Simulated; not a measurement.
# The selenium atom (triplet): density functionals in aug-cc-pVDZ, part 2 of 2

Gaussian basis; aug-cc-pVDZ, all electrons in the functionals, frozen cores in the correlation of double hybrids and RPA. The steps go on from the part before.

### Step 11. r2SCAN0 (unrestricted)

Contents of in.yaml:

```yaml
crystal:
  periodic: [false, false, false]
  atoms:
    - {symbol: Se, position_ang: [0.000000, 0.000000, 0.000000]}
basis:
  gaussian: {orbitals: aug-cc-pVDZ}
magnetization: {spin_polarized: true, initial_magnetization: 2}
hamiltonian: {xc: {name: r2SCAN0}}
```

On the command line:

```sh
dft run in.yaml --threads 1 --pin off --events-out ev --progress --plain --max-ram 2393MiB
```

Output (excerpt; [...] marks lines left out):

```text
Functional definition: r2SCAN0
  name "r2SCAN0"
  cite "Bursch, Neugebauer, Ehlert & Grimme, J. Chem. Phys. 156, 134105 (2022) doi:10.1063/5.0086040"
  cite "Furness, Kaplan, Ning, Perdew & Sun, J. Phys. Chem. Lett. 11, 8208 (2020) doi:10.1021/acs.jpclett.0c02405"
  cite "Furness, Kaplan, Ning, Perdew & Sun, J. Phys. Chem. Lett. 11, 9248 (2020) doi:10.1021/acs.jpclett.0c03077"
  parent r2scan
[...]
243 factors; integrals over basis functions are off by at most 2.0e-5 eV
[...]
mean field -65346.69472626 eV, -2401.4467376095 hartree, gradient 9.2e-6 eV, S^2 2.004678; 0 other end points of the search recorded, 0 dependent functions left out
reference -65346.69474313 eV, -2401.4467382295 hartree; 18, 16 occupied and 18, 20 virtual orbitals, 243 factors
Total energy: -65346.69474313 eV, -2401.4467382295 hartree
```

It took 1.1 s on 1 thread of Arm Neoverse V2, shared host.

From the report: ⟨S²⟩ of the determinant 2.005 (pure triplet: 2.00).

### Step 12. BHLYP (unrestricted)

in.yaml: that of step 11 with these lines changed.

```diff
@@ -7,2 +7,2 @@
 magnetization: {spin_polarized: true, initial_magnetization: 2}
-hamiltonian: {xc: {name: r2SCAN0}}
+hamiltonian: {xc: {name: BHLYP}}
```

Launched as before.

Output:

```text
Functional definition: BHLYP
  name "BHLYP"
  cite "Becke, J. Chem. Phys. 98, 1372 (1993) doi:10.1063/1.464304"
  cite "Becke, Phys. Rev. A 38, 3098 (1988) doi:10.1103/PhysRevA.38.3098"
  cite "Lee, Yang & Parr, Phys. Rev. B 37, 785 (1988) doi:10.1103/PhysRevB.37.785"
  parameter a = 0.5
  exchange = (1 - a)*b88_x + a*exact_x
  correlation = lyp_c
243 factors; integrals over basis functions are off by at most 2.0e-5 eV
mean field evaluation 1: about -65346.9968 eV, gradient 2.4e0 eV
mean field evaluation 2: about -65347.0484 eV, gradient 5.9e-1 eV
mean field evaluation 4: about -65347.0525 eV, gradient 1.7e-1 eV
mean field evaluation 8: about -65347.0527 eV, gradient 2.9e-4 eV
mean field -65347.05268923 eV, -2401.4598925059 hartree, gradient 2.9e-5 eV, S^2 2.003369; 0 other end points of the search recorded, 0 dependent functions left out
reference -65347.05280859 eV, -2401.4598968925 hartree; 18, 16 occupied and 18, 20 virtual orbitals, 243 factors
Total energy: -65347.05280859 eV, -2401.4598968925 hartree
```

Wall time 0.45 s (1 thread of Arm Neoverse V2, shared host).

From the report: ⟨S²⟩ of the determinant 2.003 (pure triplet: 2.00).

### Step 13. CAM-B3LYP (unrestricted)

in.yaml: that of step 12 with these lines changed.

```diff
@@ -7,2 +7,2 @@
 magnetization: {spin_polarized: true, initial_magnetization: 2}
-hamiltonian: {xc: {name: BHLYP}}
+hamiltonian: {xc: {name: CAM-B3LYP}}
```

Launched as before.

Output (excerpt; [...] marks lines left out):

```text
Functional definition: CAM-B3LYP
  name "CAM-B3LYP"
  cite "Yanai, Tew & Handy, Chem. Phys. Lett. 393, 51 (2004) doi:10.1016/j.cplett.2004.06.011"
  cite "Iikura, Tsuneda, Yanai & Hirao, J. Chem. Phys. 115, 3540 (2001) doi:10.1063/1.1383587"
  cite "Becke, Phys. Rev. A 38, 3098 (1988) doi:10.1103/PhysRevA.38.3098"
  cite "Lee, Yang & Parr, Phys. Rev. B 37, 785 (1988) doi:10.1103/PhysRevB.37.785"
  cite "Vosko, Wilk & Nusair, Can. J. Phys. 58, 1200 (1980) doi:10.1139/p80-159"
[...]
  # Exact exchange under (alpha + beta erf(omega r))/r, Becke's under what is left of 1/r.
[...]
243 factors; integrals over basis functions are off by at most 2.0e-5 eV
77 factors; integrals over basis functions are off by at most 5.9e-5 eV
[...]
mean field -65350.58987348 eV, -2401.5898816295 hartree, gradient 7.6e-5 eV, S^2 2.002469; 0 other end points of the search recorded, 0 dependent functions left out
reference -65350.58995884 eV, -2401.5898847667 hartree; 18, 16 occupied and 18, 20 virtual orbitals, 243 factors
Total energy: -65350.58995884 eV, -2401.5898847667 hartree
```

It took 0.54 s on 1 thread of Arm Neoverse V2, shared host.

From the report: ⟨S²⟩ of the determinant 2.002 (pure triplet: 2.00).

### Step 14. wB97X-V (unrestricted)

in.yaml: that of step 13 with these lines changed.

```diff
@@ -7,2 +7,2 @@
 magnetization: {spin_polarized: true, initial_magnetization: 2}
-hamiltonian: {xc: {name: CAM-B3LYP}}
+hamiltonian: {xc: {name: wB97X-V}}
```

Same command.

Output (excerpt; [...] marks lines left out):

```text
Functional definition: wB97X-V
  name "wB97X-V"
  cite "Mardirossian & Head-Gordon, Phys. Chem. Chem. Phys. 16, 9904 (2014) doi:10.1039/C3CP54374A"
  cite "Becke, J. Chem. Phys. 107, 8554 (1997) doi:10.1063/1.475007"
  cite "Vydrov & Van Voorhis, J. Chem. Phys. 133, 244103 (2010) doi:10.1063/1.3521275"
[...]
      + integral(e_c_pw_opposite_spin*poly(b97_u_opposite, cos0, cos1)) + vv10(b, c)
243 factors; integrals over basis functions are off by at most 2.0e-5 eV
77 factors; integrals over basis functions are off by at most 2.5e-5 eV
[...]
mean field -65341.04587977 eV, -2401.2391463301 hartree, gradient 1.9e-5 eV, S^2 2.002462; 0 other end points of the search recorded, 0 dependent functions left out
reference -65341.04587884 eV, -2401.2391462956 hartree; 18, 16 occupied and 18, 20 virtual orbitals, 243 factors
Total energy: -65341.04587884 eV, -2401.2391462956 hartree
```

Wall time 1.5 s (1 thread of Arm Neoverse V2, shared host).

From the report: ⟨S²⟩ of the determinant 2.002 (pure triplet: 2.00).

### Step 15. wB97M-V (unrestricted)

in.yaml: that of step 14 with these lines changed.

```diff
@@ -7,2 +7,3 @@
 magnetization: {spin_polarized: true, initial_magnetization: 2}
-hamiltonian: {xc: {name: wB97X-V}}
+hamiltonian: {xc: {name: wB97M-V}}
+output: {orbitals: {seedname: orbitals}}
```

The command is unchanged.

Output (excerpt; [...] marks lines left out):

```text
Functional definition: wB97M-V
  name "wB97M-V"
  cite "Mardirossian & Head-Gordon, J. Chem. Phys. 144, 214110 (2016) doi:10.1063/1.4952647"
  cite "Becke, J. Chem. Phys. 107, 8554 (1997) doi:10.1063/1.475007"
  cite "Vydrov & Van Voorhis, J. Chem. Phys. 133, 244103 (2010) doi:10.1063/1.3521275"
  # Of w^i u^j: cxij and so on, Table III.
[...]
  gx(w, u) = 1 - cx + cx01*u + cx10*w
  gss(w, u) = css00 + css04*u^4 + css10*w + css20*w^2 + css43*w^4*u^3
  gos(w, u) = cos00 + cos10*w + (cos20 + cos21*u)*w^2 + (cos60 + cos61*u)*w^6
[...]
      + integral(e_c_pw_mod_opposite_spin*gos(b97_w_opposite, b97_u_opposite)) + vv10(b, c)
243 factors; integrals over basis functions are off by at most 2.0e-5 eV
77 factors; integrals over basis functions are off by at most 2.5e-5 eV
[...]
mean field -65343.61895927 eV, -2401.3337052576 hartree, gradient 1.5e-5 eV, S^2 2.002600; 0 other end points of the search recorded, 0 dependent functions left out
reference -65343.61900450 eV, -2401.3337069195 hartree; 18, 16 occupied and 18, 20 virtual orbitals, 243 factors
Total energy: -65343.61900450 eV, -2401.3337069195 hartree
```

It took 2.2 s on 1 thread of Arm Neoverse V2, shared host.

From the report: ⟨S²⟩ of the determinant 2.003 (pure triplet: 2.00).

### Step 16. HSE06 (unrestricted)

in.yaml: that of step 15 with these lines changed.

```diff
@@ -7,3 +7,2 @@
 magnetization: {spin_polarized: true, initial_magnetization: 2}
-hamiltonian: {xc: {name: wB97M-V}}
-output: {orbitals: {seedname: orbitals}}
+hamiltonian: {xc: {name: HSE06}}
```

Same command.

Output (excerpt; [...] marks lines left out):

```text
Functional definition: HSE06
  name "HSE06"
  cite "Heyd, Scuseria & Ernzerhof, J. Chem. Phys. 118, 8207 (2003) doi:10.1063/1.1564060"
  cite "Krukau, Vydrov, Izmaylov & Scuseria, J. Chem. Phys. 125, 224106 (2006) doi:10.1063/1.2404663"
  cite "Heyd & Scuseria, J. Chem. Phys. 120, 7274 (2004) doi:10.1063/1.1668634"
  cite "Ernzerhof & Perdew, J. Chem. Phys. 109, 3313 (1998) doi:10.1063/1.476928"
  cite "Perdew, Burke & Ernzerhof, Phys. Rev. Lett. 77, 3865 (1996) doi:10.1103/PhysRevLett.77.3865"
  parent pbe
[...]
  # The whole range is PBE's own exchange, as in plane waves. The composition of these papers is wPBEh.
[...]
243 factors; integrals over basis functions are off by at most 2.0e-5 eV
26 factors; integrals over basis functions are off by at most 2.2e-5 eV
[...]
mean field -65339.51596082 eV, -2401.1829228456 hartree, gradient 1.6e-5 eV, S^2 2.003000; 2 other end points of the search recorded, 0 dependent functions left out
reference -65339.51600298 eV, -2401.1829243949 hartree; 18, 16 occupied and 18, 20 virtual orbitals, 243 factors
Total energy: -65339.51600298 eV, -2401.1829243949 hartree
```

Wall time 1.3 s (1 thread of Arm Neoverse V2, shared host).

From the report: ⟨S²⟩ of the determinant 2.003 (pure triplet: 2.00).

### Step 17. B2PLYP (unrestricted)

in.yaml: that of step 16 with these lines changed.

```diff
@@ -7,2 +7,3 @@
 magnetization: {spin_polarized: true, initial_magnetization: 2}
-hamiltonian: {xc: {name: HSE06}}
+hamiltonian: {xc: {name: B2PLYP}}
+correlation: {electrons: outside_noble_gas}
```

The command is unchanged.

Output (excerpt; [...] marks lines left out):

```text
Functional definition: B2PLYP
  name "B2PLYP"
  cite "Grimme, J. Chem. Phys. 124, 034108 (2006) doi:10.1063/1.2148954"
  cite "Becke, Phys. Rev. A 38, 3098 (1988) doi:10.1103/PhysRevA.38.3098"
  cite "Lee, Yang & Parr, Phys. Rev. B 37, 785 (1988) doi:10.1103/PhysRevB.37.785"
[...]
243 factors; integrals over basis functions are off by at most 2.0e-5 eV
[...]
mean field -65335.06228533 eV, -2401.0192532900 hartree, gradient 4.6e-6 eV, S^2 2.004010; 0 other end points of the search recorded, 0 dependent functions left out
14 core orbitals not correlated: weight in the atoms' cores, before any rotation towards them, 1.000 or more for the frozen orbitals, at most 0.000 for the correlated occupied ones
reference -65335.06239661 eV, -2401.0192573795 hartree; 4, 2 occupied and 18, 20 virtual orbitals, 243 factors
second order -2.56567401 eV of doubles, -0.00000000 eV of singles
Total energy: -65335.75512859 eV, -2401.0447148104 hartree
```

It took 0.54 s on 1 thread of Arm Neoverse V2, shared host.

From the report: ⟨S²⟩ of the determinant 2.004 (pure triplet: 2.00).

### Step 18. PBE-QIDH (unrestricted)

in.yaml: that of step 17 with these lines changed.

```diff
@@ -7,3 +7,3 @@
 magnetization: {spin_polarized: true, initial_magnetization: 2}
-hamiltonian: {xc: {name: B2PLYP}}
+hamiltonian: {xc: {name: PBE-QIDH}}
 correlation: {electrons: outside_noble_gas}
```

Launched as before.

Output (excerpt; [...] marks lines left out):

```text
Functional definition: PBE-QIDH
  name "PBE-QIDH"
  cite "Brémond, Sancho-García, Pérez-Jiménez & Adamo, J. Chem. Phys. 141, 031101 (2014) doi:10.1063/1.4890314"
  cite "Perdew, Burke & Ernzerhof, Phys. Rev. Lett. 77, 3865 (1996) doi:10.1103/PhysRevLett.77.3865"
[...]
243 factors; integrals over basis functions are off by at most 2.0e-5 eV
[...]
mean field -65328.61786788 eV, -2400.7824253170 hartree, gradient 1.3e-6 eV, S^2 2.005452; 0 other end points of the search recorded, 0 dependent functions left out
14 core orbitals not correlated: weight in the atoms' cores, before any rotation towards them, 1.000 or more for the frozen orbitals, at most 0.000 for the correlated occupied ones
reference -65328.61788048 eV, -2400.7824257800 hartree; 4, 2 occupied and 18, 20 virtual orbitals, 243 factors
second order -2.35839670 eV of doubles, -0.00000000 eV of singles
Total energy: -65329.40401271 eV, -2400.8113156067 hartree
```

Run time: 0.57 s. Hardware: 1 thread of Arm Neoverse V2, shared host.

From the report: ⟨S²⟩ of the determinant 2.005 (pure triplet: 2.00).

### Step 19. Side by side

```csv
functional,energy (eV),⟨S²⟩,time
SPW92,-65253.4301,2.001,0.63 s
PBE,-65337.2443,2.002,0.93 s
BLYP,-65348.2278,2.002,1.2 s
revPBE,-65341.7828,2.002,0.78 s
r2SCAN,-65346.7647,2.004,3.4 s
B97M-V,-65335.1269,2.004,3.4 s
PBE0,-65339.4271,2.003,0.45 s
B3LYP,-65348.1511,2.002,1.1 s
r2SCANh,-65346.7341,2.004,2.5 s
r2SCAN0,-65346.6947,2.005,1.1 s
BHLYP,-65347.0528,2.003,0.45 s
CAM-B3LYP,-65350.5900,2.002,0.54 s
wB97X-V,-65341.0459,2.002,1.5 s
wB97M-V,-65343.6190,2.003,2.2 s
HSE06,-65339.5160,2.003,1.3 s
B2PLYP,-65335.7551,2.004,0.54 s
PBE-QIDH,-65329.4040,2.005,0.57 s
```

Orbital levels of the runs that wrote orbitals: PBE HOMO -5.68, LUMO -5.48 eV; PBE0 HOMO -6.84, LUMO -4.32 eV; wB97M-V HOMO -9.04, LUMO -2.30 eV.

### Step 20. Summary of results

What follows sums up all 2 parts.

| quantity | value |
| --- | --- |
| spread of total energies | 97.2 eV |
| quickest, slowest | PBE0 0.45 s, r2SCAN 3.4 s |

Total energies of different functionals can't be ranked; only differences within one functional count. These atomic energies are the zero for atomisation energies at the same level.
